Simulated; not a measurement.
# C3N4: a trial structure relaxed, part 4 of 4

The task: take a trial cell of C3N4 to zero force and stress.

DFT PBE, scalar-relativistic, plane waves, PAW.

### 6 Full relaxation

The end of the coarse run is made exact in the group found at a tolerance of 0.06 Å and reduced to its primitive cell.

Contents of input.yaml:

```yaml
crystal:
  lattice:
    - [0.0, 3.7649952012, 3.7649952012]
    - [3.7649952012, 0.0, 3.7649952012]
    - [3.7649952012, 3.7649952012, 0.0]
  atoms:
    - { symbol: C, position: [0.5, 0.0, 0.5] }
    - { symbol: C, position: [0.5, 0.0, 0.0] }
    - { symbol: C, position: [0.0, 0.0, 0.5] }
    - { symbol: C, position: [0.0, 0.5, 0.0] }
    - { symbol: C, position: [0.0, 0.5, 0.5] }
    - { symbol: C, position: [0.5, 0.5, 0.0] }
    - { symbol: "N", position: [0.8564913929, 0.4305258214, 0.8564913929] }
    - { symbol: "N", position: [0.1435086071, 0.1435086071, 0.1435086071] }
    - { symbol: "N", position: [0.8564913929, 0.8564913929, 0.8564913929] }
    - { symbol: "N", position: [0.5694741786, 0.1435086071, 0.1435086071] }
    - { symbol: "N", position: [0.8564913929, 0.8564913929, 0.4305258214] }
    - { symbol: "N", position: [0.4305258214, 0.8564913929, 0.8564913929] }
    - { symbol: "N", position: [0.1435086071, 0.1435086071, 0.5694741786] }
    - { symbol: "N", position: [0.1435086071, 0.5694741786, 0.1435086071] }
basis:
  ecutwfc: 420
kpoints:
  mp_grid: { grid: [10, 10, 10] }
hamiltonian:
  xc: pbe
scf:
  occupations: { method: gaussian, width: 0.1 }
output:
  forces: true
  stress: true
  eigenvalues: true
relax:
  adjacent_minimum: "off"
  f_tol: 0.01
  max_steps: 80
  cell: { stress_tol: 0.05 }
```

On the command line:

```sh
$ dft run input.yaml --threads 1 --pin off --max-ram 2560MiB --backend cpu --events-out ev --progress --plain --runs-dir out
```

Output:

```text
Warning: RAYON_NUM_THREADS=1 ignored (pool sized by the plan → 1); use --threads N
Engine: dft, aarch64-unknown-linux-gnu
Pseudopotentials: kind: paw
Pseudopotential: C, paw, valence charge 4, recommended cutoff 420 eV (normal), C.paw
Pseudopotential: N, paw, valence charge 5, recommended cutoff 420 eV (normal), N.paw
Functional definition: PBE
  parameter kappa = 0.804
  parameter beta = 0.06672455060314922
  exchange = pbe_x(kappa = kappa, mu = beta*pi^2/3)
  correlation = pbe_c(beta = beta)
Crystal: 14 atoms, lattice volume = 106.739 Å³
Basis set: ecut = 420 eV, 2085 PW (Γ), exchange–correlation on 72×72×72 points (8 copies of the dense FFT grid, shifted against one another)
Bands: 46, of which v1, the nominal top of the filled ones, is band 32 counted from 1 (31 counted from 0)
Symmetry: 48 space group operations
Space group: Fm-3m (ITA 225), of the structure as read, at distance tolerance 4.7e-5 Å
k-points: 47 of 1000
Non-local potential: C, projectors of the file, l = 0: 2, l = 1: 2, l = 2: 1
Non-local potential: N, projectors of the file, l = 0: 2, l = 1: 2, l = 2: 1
PAW form: soft (Blöchl's): semilocal exchange-correlation on the pseudo side does not see the compensation charge
PAW one-centre angular grid: C, 110 points (default); XC on 64 Gauss nodes
PAW one-centre angular grid: N, 110 points (default); XC on 64 Gauss nodes
Initial density: superposition of atomic densities (neutral atoms: chi_scale 0, normalization atom), corrected by the library's trained network
Initial wavefunctions: pseudopotential atomic-orbital guess
Functional: x = pbe(κ = 0.804, μ = 0.2195149727645171), c = pbe(β = 0.06672455060314922)
SCF iter   1: F=—  HF=-4541.483007 eV  |F-HF|=—  |Δ(HF+E_count)|=         —  Δρ=4.99e-2  dr2=1.90e0  ethr=1.77e-3  ⟨swp⟩=6.4  Hψ=9074  notcnv=0  defer=58
preconditioner: auto → LDOS  [metal: Δε(μ)=0.016 eV  Ē_g=13.231 eV  σ=0.100 eV  W_gap=0.09  n_scr=26 (ndim 8)  ℏωp=28.8 eV  f_vac=0.074  D(μ)=4.59/eV (n_scr^D=50)  β→1.0]
SCF iter   2: F=—  HF=-4541.117668 eV  |F-HF|=—  |Δ(HF+E_count)|=   3.65e-1  Δρ=1.45e-2  dr2=1.74e-1  ethr=1.77e-3  ⟨swp⟩=2.1  Hψ=3803  notcnv=0  defer=303
SCF iter   3: F=—  HF=-4541.095743 eV  |F-HF|=—  |Δ(HF+E_count)|=   2.19e-2  Δρ=8.24e-3  dr2=6.26e-2  ethr=2.72e-4  ⟨swp⟩=2.0  Hψ=3642  notcnv=0  defer=303
SCF iter   4: F=—  HF=-4541.077185 eV  |F-HF|=—  |Δ(HF+E_count)|=   1.86e-2  Δρ=1.14e-3  dr2=1.05e-3  ethr=9.78e-5  ⟨swp⟩=3.0  Hψ=3563  notcnv=0  defer=303
SCF iter   5: F=—  HF=-4541.077162 eV  |F-HF|=—  |Δ(HF+E_count)|=   2.34e-5  Δρ=1.22e-4  dr2=1.65e-5  ethr=1.64e-6  ⟨swp⟩=2.1  Hψ=3014  notcnv=0  defer=303
SCF iter   6: F=—  HF=-4541.077148 eV  |F-HF|=—  |Δ(HF+E_count)|=   1.35e-5  Δρ=5.26e-5  dr2=2.86e-6  ethr=2.57e-8  ⟨swp⟩=2.0  Hψ=3404  notcnv=0  defer=303
SCF iter   7: F=-4541.077148 eV  HF=-4541.077148 eV  |F-HF|=5.95e-8  |Δ(HF+E_count)|=   5.21e-7  Δρ=8.93e-6  dr2=8.23e-8  ethr=1.56e-10  ⟨swp⟩=13.4  Hψ=11508  notcnv=0
SCF 1 converged in 7 iterations: F = -4541.077148 eV  dr2 = 8.23e-8
relax step   1: F+E_penalty+E_count = -4541.07714765 eV  Δ(F+E_penalty+E_count) = +0.000e0 eV  max|allowed force component| = 1.222e-2 eV/Å  Δτ_max = 0.0000 Å  P = +0.774 GPa  Ω = 106.739 Å³  (7 SCF iters, dr2 threshold 1.00e-7 eV, accepted)
Crystal: 14 atoms, lattice volume = 106.950 Å³
Initial density: handed on by an earlier stage of this run
Initial wavefunctions: those handed on with the density
iter 1 solved again at ethr=1.85e-7 eV; its pass at ethr=3.10e-3 eV (dr2=1.19e-4 eV) is discarded
SCF iter   1: F=—  HF=-4541.076683 eV  |F-HF|=—  |Δ(HF+E_count)|=         —  Δρ=3.40e-4  dr2=1.06e-4  ethr=1.85e-7  ⟨swp⟩=2.1  Hψ=9705  notcnv=0
preconditioner: auto → LDOS  [metal: Δε(μ)=0.015 eV  Ē_g=13.248 eV  σ=0.100 eV  W_gap=0.09  n_scr=26 (ndim 8)  ℏωp=28.7 eV  f_vac=0.054  D(μ)=3.60/eV (n_scr^D=26)  β→1.0]
SCF iter   2: F=—  HF=-4541.076637 eV  |F-HF|=—  |Δ(HF+E_count)|=   4.55e-5  Δρ=1.25e-4  dr2=1.11e-5  ethr=1.66e-7  ⟨swp⟩=2.0  Hψ=3649  notcnv=0
SCF iter   3: F=—  HF=-4541.076636 eV  |F-HF|=—  |Δ(HF+E_count)|=   1.43e-6  Δρ=3.84e-5  dr2=1.60e-6  ethr=2.19e-9  ⟨swp⟩=9.1  Hψ=10798  notcnv=0
SCF iter   4: F=-4541.076636 eV  HF=-4541.076636 eV  |F-HF|=2.90e-8  |Δ(HF+E_count)|=   3.60e-7  Δρ=7.20e-6  dr2=5.34e-8  ethr=2.19e-9  ⟨swp⟩=4.9  Hψ=7035  notcnv=0
SCF 2 converged in 4 iterations: F = -4541.076636 eV  dr2 = 5.34e-8
relax step   2: F+E_penalty+E_count = -4541.07663555 eV  Δ(F+E_penalty+E_count) = +5.121e-4 eV  max|allowed force component| = 4.883e-3 eV/Å  Δτ_max = 0.0010 Å  P = +0.316 GPa  Ω = 106.950 Å³  energy of the carried Pulay correction = -1.280e-3 eV  (4 SCF iters, dr2 threshold 1.40e-6 eV, accepted)
Crystal: 14 atoms, lattice volume = 107.076 Å³
iter 1 solved again at ethr=9.36e-8 eV; its pass at ethr=3.10e-3 eV (dr2=5.99e-5 eV) is discarded
SCF iter   1: F=—  HF=-4541.076043 eV  |F-HF|=—  |Δ(HF+E_count)|=         —  Δρ=2.34e-4  dr2=5.62e-5  ethr=9.36e-8  ⟨swp⟩=2.4  Hψ=9841  notcnv=0
preconditioner: auto → LDOS  [metal: Δε(μ)=0.014 eV  Ē_g=13.236 eV  σ=0.100 eV  W_gap=0.08  n_scr=26 (ndim 8)  ℏωp=28.7 eV  f_vac=0.054  D(μ)=3.60/eV (n_scr^D=26)  β→1.0]
SCF iter   2: F=—  HF=-4541.076011 eV  |F-HF|=—  |Δ(HF+E_count)|=   3.18e-5  Δρ=1.41e-4  dr2=1.53e-5  ethr=8.78e-8  ⟨swp⟩=2.0  Hψ=3675  notcnv=0
SCF iter   3: F=—  HF=-4541.076008 eV  |F-HF|=—  |Δ(HF+E_count)|=   2.79e-6  Δρ=3.05e-5  dr2=8.48e-7  ethr=2.38e-8  ⟨swp⟩=2.0  Hψ=3305  notcnv=0
SCF iter   4: F=-4541.076008 eV  HF=-4541.076008 eV  |F-HF|=1.63e-8  |Δ(HF+E_count)|=   1.54e-7  Δρ=6.02e-6  dr2=3.80e-8  ethr=3.89e-10  ⟨swp⟩=6.2  Hψ=8082  notcnv=0
SCF 3 converged in 4 iterations: F = -4541.076008 eV  dr2 = 3.80e-8
relax step   3: F+E_penalty+E_count = -4541.07600793 eV  Δ(F+E_penalty+E_count) = +6.276e-4 eV  max|allowed force component| = 2.739e-3 eV/Å  Δτ_max = 0.0001 Å  P = +0.030 GPa  Ω = 107.076 Å³  energy of the carried Pulay correction = -2.047e-3 eV  (4 SCF iters, dr2 threshold 2.49e-7 eV, accepted)
Initial wavefunctions: pseudopotential atomic-orbital guess (no wavefunctions were taken with the density)
iter 1 solved again at ethr=1.42e-7 eV; its pass at ethr=3.10e-3 eV (dr2=9.08e-5 eV) is discarded
SCF iter   1: F=—  HF=-4541.078146 eV  |F-HF|=—  |Δ(HF+E_count)|=         —  Δρ=2.61e-5  dr2=1.27e-7  ethr=1.42e-7  ⟨swp⟩=3.1  Hψ=15147  notcnv=0
preconditioner: auto → LDOS  [metal: Δε(μ)=0.013 eV  Ē_g=13.236 eV  σ=0.100 eV  W_gap=0.07  n_scr=26 (ndim 8)  ℏωp=28.7 eV  f_vac=0.054  D(μ)=3.60/eV (n_scr^D=26)  β→1.0]
SCF iter   2: F=—  HF=-4541.078130 eV  |F-HF|=—  |Δ(HF+E_count)|=   1.58e-5  Δρ=6.64e-6  dr2=3.76e-8  ethr=1.99e-10  ⟨swp⟩=2.2  Hψ=3762  notcnv=0
SCF iter   3: F=—  HF=-4541.078130 eV  |F-HF|=—  |Δ(HF+E_count)|=   9.26e-9  Δρ=3.09e-6  dr2=8.53e-9  ethr=5.87e-11  ⟨swp⟩=2.0  Hψ=3435  notcnv=0
SCF iter   4: F=—  HF=-4541.078130 eV  |F-HF|=—  |Δ(HF+E_count)|=   2.40e-9  Δρ=6.01e-7  dr2=2.71e-10  ethr=1.33e-11  ⟨swp⟩=2.5  Hψ=3278  notcnv=0
SCF iter   5: F=-4541.078130 eV  HF=-4541.078130 eV  |F-HF|=5.46e-12  |Δ(HF+E_count)|=  4.37e-11  Δρ=1.08e-7  dr2=1.01e-11  ethr=1.00e-12  ⟨swp⟩=9.2  Hψ=7561  notcnv=0
SCF 4 converged in 5 iterations: F = -4541.078130 eV  dr2 = 1.01e-11
relax step   4: F+E_penalty+E_count = -4541.07812976 eV  Δ(F+E_penalty+E_count) = -2.122e-3 eV  max|allowed force component| = 2.831e-3 eV/Å  Δτ_max = 0.0000 Å  P = +0.063 GPa  Ω = 107.076 Å³  stress off target by 6.27e-2 GPa  SCF on the basis re-selected at this cell (its energy is not comparable with the rows above)  (5 SCF iters)
basis re-selected at this cell: Δ(F+E_penalty+E_count) = -2.122e-3 eV, ΔP = +0.033 GPa vs the last step (what re-selecting the basis moved, of the pressure what is left beyond the Pulay correction that the steps carried, after the strain that the cell walked since its last selection, with what the two solves' SCF thresholds leave and, on support functions, any second-order correction that the steps lacked; it is no measure of the basis error at this ecutwfc). This SCF's stress stands 6.27e-2 GPa from its target on what of the cell is left free (relax.cell.stress_tol is 5.00e-2 GPa) and its largest allowed force component is 2.83e-3 eV/Å (relax.f_tol is 1.00e-2 eV/Å): not within both, so this SCF does not close the relaxation
Crystal: 14 atoms, lattice volume = 107.104 Å³
iter 1 solved again at ethr=5.96e-9 eV; its pass at ethr=3.10e-3 eV (dr2=3.82e-6 eV) is discarded
SCF iter   1: F=—  HF=-4541.077991 eV  |F-HF|=—  |Δ(HF+E_count)|=         —  Δρ=6.30e-5  dr2=3.69e-6  ethr=5.96e-9  ⟨swp⟩=2.3  Hψ=9464  notcnv=0
preconditioner: auto → LDOS  [metal: Δε(μ)=0.013 eV  Ē_g=13.233 eV  σ=0.100 eV  W_gap=0.07  n_scr=26 (ndim 8)  ℏωp=28.7 eV  f_vac=0.054  D(μ)=3.60/eV (n_scr^D=26)  β→1.0]
SCF iter   2: F=—  HF=-4541.077974 eV  |F-HF|=—  |Δ(HF+E_count)|=   1.73e-5  Δρ=4.62e-5  dr2=1.75e-6  ethr=5.77e-9  ⟨swp⟩=2.0  Hψ=3675  notcnv=0
SCF iter   3: F=—  HF=-4541.077973 eV  |F-HF|=—  |Δ(HF+E_count)|=   4.02e-7  Δρ=7.28e-6  dr2=4.65e-8  ethr=2.74e-9  ⟨swp⟩=2.0  Hψ=3234  notcnv=0
SCF iter   4: F=-4541.077973 eV  HF=-4541.077973 eV  |F-HF|=7.88e-10  |Δ(HF+E_count)|=   7.72e-9  Δρ=1.53e-6  dr2=2.36e-9  ethr=1.54e-11  ⟨swp⟩=4.3  Hψ=6872  notcnv=0
SCF 5 converged in 4 iterations: F = -4541.077973 eV  dr2 = 2.36e-9
relax step   5: F+E_penalty+E_count = -4541.07797349 eV  Δ(F+E_penalty+E_count) = +1.563e-4 eV  max|allowed force component| = 3.283e-4 eV/Å  Δτ_max = 0.0001 Å  P = +0.001 GPa  Ω = 107.104 Å³  energy of the carried Pulay correction = -1.644e-4 eV  (4 SCF iters, dr2 threshold 9.83e-9 eV, accepted)
iter 1 solved again at ethr=1.44e-7 eV; its pass at ethr=3.10e-3 eV (dr2=9.19e-5 eV) is discarded
SCF iter   1: F=—  HF=-4541.078265 eV  |F-HF|=—  |Δ(HF+E_count)|=         —  Δρ=3.81e-6  dr2=4.12e-9  ethr=1.44e-7  ⟨swp⟩=3.1  Hψ=15134  notcnv=0
eigensolver tolerance schedule: the retry pair's looser diagonalisation over-reported the residual by 22294.65 of it (diagonalisation noise at an unbounded share of the residual, at the tolerance the schedule requests for it); recorded, not acted on — ethr = c·dr2/N_el stays at c = 1.0e-1
preconditioner: auto → LDOS  [metal: Δε(μ)=0.012 eV  Ē_g=13.233 eV  σ=0.100 eV  W_gap=0.07  n_scr=26 (ndim 8)  ℏωp=28.7 eV  f_vac=0.054  D(μ)=3.60/eV (n_scr^D=26)  β→1.0]
SCF iter   2: F=—  HF=-4541.078247 eV  |F-HF|=—  |Δ(HF+E_count)|=   1.73e-5  Δρ=1.85e-6  dr2=2.92e-9  ethr=6.44e-12  ⟨swp⟩=3.3  Hψ=5133  notcnv=0
SCF iter   3: F=-4541.078247 eV  HF=-4541.078247 eV  |F-HF|=5.00e-11  |Δ(HF+E_count)|=  8.50e-10  Δρ=4.42e-7  dr2=1.28e-10  ethr=1.00e-12  ⟨swp⟩=8.9  Hψ=9861  notcnv=0
SCF 6 converged in 3 iterations: F = -4541.078247 eV  dr2 = 1.28e-10
relax step   6: F+E_penalty+E_count = -4541.07824740 eV  Δ(F+E_penalty+E_count) = -2.739e-4 eV  max|allowed force component| = 3.388e-4 eV/Å  Δτ_max = 0.0000 Å  P = +0.003 GPa  Ω = 107.104 Å³  stress off target by 3.06e-3 GPa  SCF on the basis re-selected at this cell (its energy is not comparable with the rows above)  (3 SCF iters)
basis re-selected at this cell: Δ(F+E_penalty+E_count) = -2.739e-4 eV, ΔP = +0.002 GPa vs the last step (what re-selecting the basis moved, of the pressure what is left beyond the Pulay correction that the steps carried, after the strain that the cell walked since its last selection, with what the two solves' SCF thresholds leave and, on support functions, any second-order correction that the steps lacked; it is no measure of the basis error at this ecutwfc). This SCF's stress stands 3.06e-3 GPa from its target on what of the cell is left free (relax.cell.stress_tol is 5.00e-2 GPa) and its largest allowed force component is 3.39e-4 eV/Å (relax.f_tol is 1.00e-2 eV/Å): within both
SCF converged after 3 iterations
Free energy (F): -4541.078247 eV
Harris-Foulkes:  -4541.078247 eV  (|F-HF|=5.00e-11)
Internal energy: -4541.060242 eV  (E = F + TS)
E sigma→0 (E₀):  -4541.069245 eV
Entropy (-TS):   -0.018006 eV (-1.286 meV/atom)
Fermi energy:    8.929458 eV
--- Per-component energies (eV) ---
  E_band       = -21.068478
  E_kinetic    = 1554.405362
  E_local      = -2532.393434  (includes V_loc(G=0)·N_el)
  E_nonlocal   = 527.185285
  E_hartree    = 780.451088
  E_xc         = -753.910246
  E_vxc        = -949.288519  (∫ρ·V_xc dr)
  E_paw        = -1604.146203  (= ΣΔE_a)
  E_vpaw       = -181.880069  (= ΣTr[D̂ρ^β])
  E_aug_tail   = 0.000707  (compensation charges beyond the density's cutoff)
  E_ewald      = -2512.652800
  E_smearing   = -0.018006  (= −TS)
  E_closure    = -0.000000  (closes the sum)
  Σ components = -4541.078247   (vs F -4541.078247, Δ=0.00e0)
--- Forces (eV/Å), atoms counted from 1 ---
  atom   1  C     -0.00000000     0.00000000    -0.00000000
  atom   2  C     -0.00000000    -0.00000000    -0.00000000
  atom   3  C     -0.00000000    -0.00000000     0.00000000
  atom   4  C      0.00000000    -0.00000000     0.00000000
  atom   5  C     -0.00000000     0.00000000    -0.00000000
  atom   6  C      0.00000000    -0.00000000     0.00000000
  atom   7  N     -0.00033879     0.00033879    -0.00033879
  atom   8  N     -0.00033879    -0.00033879    -0.00033879
  atom   9  N      0.00033879     0.00033879     0.00033879
  atom  10  N     -0.00033879     0.00033879     0.00033879
  atom  11  N     -0.00033879    -0.00033879     0.00033879
  atom  12  N      0.00033879    -0.00033879    -0.00033879
  atom  13  N      0.00033879     0.00033879    -0.00033879
  atom  14  N      0.00033879    -0.00033879     0.00033879
  max |Σ_I F_I| component: 1.88e-16 eV/Å
--- Stress (GPa, compression-positive) ---
        0.003061      -0.000000      -0.000000
       -0.000000       0.003061       0.000000
       -0.000000       0.000000       0.003061
  P = ⅓ Tr σ = 0.0031 GPa (0.031 kbar)
--- Band table (eV; the first three rows and the last of 47) ---
  k-point 0: bands = ["-13.7702", "-9.7381", "-9.2830", "-9.2830", "-9.2830", "-8.6259", "-8.6259", "-8.6259", "-5.1283", "-5.1283", "-1.5607", "-1.5607", "-1.5607", "0.1372", "0.1372", "0.1372", "0.2218", "1.8435", "1.8435", "1.8435", "2.2567", "2.2567", "6.2985", "6.2985", "6.2985", "7.4863", "8.1857", "8.1857", "8.1857", "8.2819", "8.2819", "8.2819", "8.3191", "9.5577", "9.5577", "9.5577", "9.7806", "9.7806", "9.7806", "13.8782", "13.8782", "15.0431", "15.0431", "15.0431", "16.1685", "18.4687"]
  k-point 1: bands = ["-13.7209", "-10.1957", "-9.3125", "-9.3125", "-9.0605", "-8.6123", "-8.6123", "-8.3999", "-5.0549", "-5.0549", "-1.6023", "-1.4727", "-1.4727", "-0.1812", "-0.1812", "0.1518", "0.3473", "1.7038", "1.7038", "1.7454", "2.6082", "2.6082", "6.3276", "6.3431", "6.3431", "7.0206", "7.8992", "8.0305", "8.0305", "8.2661", "8.2661", "8.4068", "8.5256", "9.5639", "9.5639", "9.6829", "9.7816", "9.7816", "10.1158", "13.9759", "13.9759", "14.8672", "15.1067", "15.1067", "16.3000", "18.4514"]
  k-point 2: bands = ["-13.5735", "-10.8429", "-9.3806", "-9.3806", "-8.9887", "-8.5871", "-8.5871", "-7.8611", "-4.8333", "-4.8333", "-1.7077", "-1.2537", "-1.2537", "-0.8343", "-0.8343", "0.1910", "0.7000", "1.4695", "1.4695", "1.5023", "3.2039", "3.2039", "5.9469", "6.4867", "6.4867", "6.6751", "7.3911", "7.6399", "7.6399", "8.2045", "8.2045", "8.4625", "8.9201", "9.5786", "9.5786", "9.7698", "9.7698", "10.0089", "10.7568", "14.2371", "14.2371", "14.3349", "15.2604", "15.2604", "16.6993", "18.4009"]
  k-point 46: bands = ["-12.3889", "-12.0597", "-11.1294", "-10.2020", "-9.0725", "-8.2414", "-7.0922", "-5.4687", "-4.0016", "-3.9510", "-3.4738", "-3.1492", "-1.7464", "-1.4252", "-0.3213", "-0.0109", "0.4962", "1.1789", "2.8191", "3.6962", "3.8894", "4.0670", "4.4039", "4.4636", "4.6066", "6.1317", "6.3299", "6.9799", "7.7648", "7.7892", "8.2122", "8.8262", "9.5547", "9.9642", "10.2186", "10.2943", "10.3496", "11.8185", "12.2790", "12.9468", "13.3141", "14.1353", "15.9418", "16.1592", "17.3633", "18.1520"]
--- Relaxed structure (4 steps of the walk, 4 accepted, 2 SCFs on fresh bases) ---
  F+E_penalty+E_count = -4541.07824740 eV   max|allowed force component| = 3.388e-4 eV/Å   (the final SCF, on the basis selected at the relaxed cell)
  cell:  # Å, volume = 107.1036 Å³
    - [0.0, 3.769276565080887, 3.769276565080887]
    - [3.769276565080887, 2.3884556404198073e-34, 3.769276565080887]
    - [3.769276565080887, 3.769276565080887, 2.1336870387750277e-34]
  atoms:
    - { symbol: C, position: [0.5000000000000001, 0.0, 0.5000000000000002] }
    - { symbol: C, position: [0.5000000000000001, 0.0, 0.0] }
    - { symbol: C, position: [-7.006390356945528e-21, -7.006390356945528e-21, 0.5000000000000001] }
    - { symbol: C, position: [0.0, 0.5000000000000001, 0.0] }
    - { symbol: C, position: [0.0, 0.5000000000000001, 0.5000000000000002] }
    - { symbol: C, position: [0.5000000000000001, 0.5000000000000001, 0.0] }
    - { symbol: N, position: [0.8564281650780095, 0.43071550476597165, 0.8564281650780095] }
    - { symbol: N, position: [0.14357183492199055, 0.14357183492199055, 0.14357183492199055] }
    - { symbol: N, position: [0.8564281650780095, 0.8564281650780095, 0.8564281650780095] }
    - { symbol: N, position: [0.5692844952340288, 0.14357183492199055, 0.14357183492199055] }
    - { symbol: N, position: [0.8564281650780095, 0.8564281650780095, 0.43071550476597165] }
    - { symbol: N, position: [0.43071550476597165, 0.8564281650780095, 0.8564281650780095] }
    - { symbol: N, position: [0.14357183492199055, 0.14357183492199055, 0.5692844952340288] }
    - { symbol: N, position: [0.14357183492199055, 0.5692844952340288, 0.14357183492199055] }
```

Run time: 83 s. Hardware: 1 thread of Arm Neoverse V1, shared host; peak memory 0.46 GiB.

Relaxation path:

| step | E - E(step 1) (eV/cell) | largest force component (eV/Å) | pressure (GPa) | volume (Å³) |
| --- | --- | --- | --- | --- |
| 1 | 0.0000 | 0.0122 | 0.77 | 106.74 |
| 2 | 0.0005 | 0.0049 | 0.32 | 106.95 |
| 3 | 0.0011 | 0.0027 | 0.03 | 107.08 |
| 4 | -0.0010 | 0.0028 | 0.06 | 107.08 |
| 5 | -0.0008 | 0.0003 | 0.00 | 107.10 |
| 6 | -0.0011 | 0.0003 | 0.00 | 107.10 |

Step 1 is the start. Steps 4, 6 each repeat the geometry before them on a plane-wave basis chosen anew, so the energy can jump there without any move.

|  | before | after | change |
| --- | --- | --- | --- |
| a (Å) | 5.325 | 5.331 | +0.1 % |
| b (Å) | 5.325 | 5.331 | +0.1 % |
| c (Å) | 5.325 | 5.331 | +0.1 % |
| volume (Å³/atom) | 7.62 | 7.65 | +0.3 % |
| shortest distance (Å) | 1.566 | 1.568 | +0.1 % |
| space group (0.01 Å) | Fm-3m | Fm-3m | same |

The run keeps the 48 symmetry operations of the start, so it could not have lowered the symmetry.

### 7 Summary of results

What follows sums up all 4 parts. Changes of volume or cell count from the first structure of part 1.

| quantity | value |
| --- | --- |
| symmetry at the end (tolerance 0.05 Å) | space group Fm-3m (No. 225) |
| conventional cell | a = 7.539 Å, b = 7.539 Å, c = 7.539 Å, α = 90.00°, β = 90.00°, γ = 90.00° |
| volume | 7.65 Å³/atom |
| energy over the elements (uncorrected; H, N, O, F and Cl as molecules) | +2.62 eV/atom |
| gap on the mesh | none (metal) |

In words: The space group Fm-3m (No. 225) is kept, and the volume per atom grows by 31.0 % from the first guess. With a positive formation energy it can't be a ground state. No finished test with a distortion of lower symmetry is shown, so the end may be a saddle point. A spin-polarised run here lost its starting moments, which speaks against magnetism, though one start doesn't rule it out. Other magnetic orders were not searched.
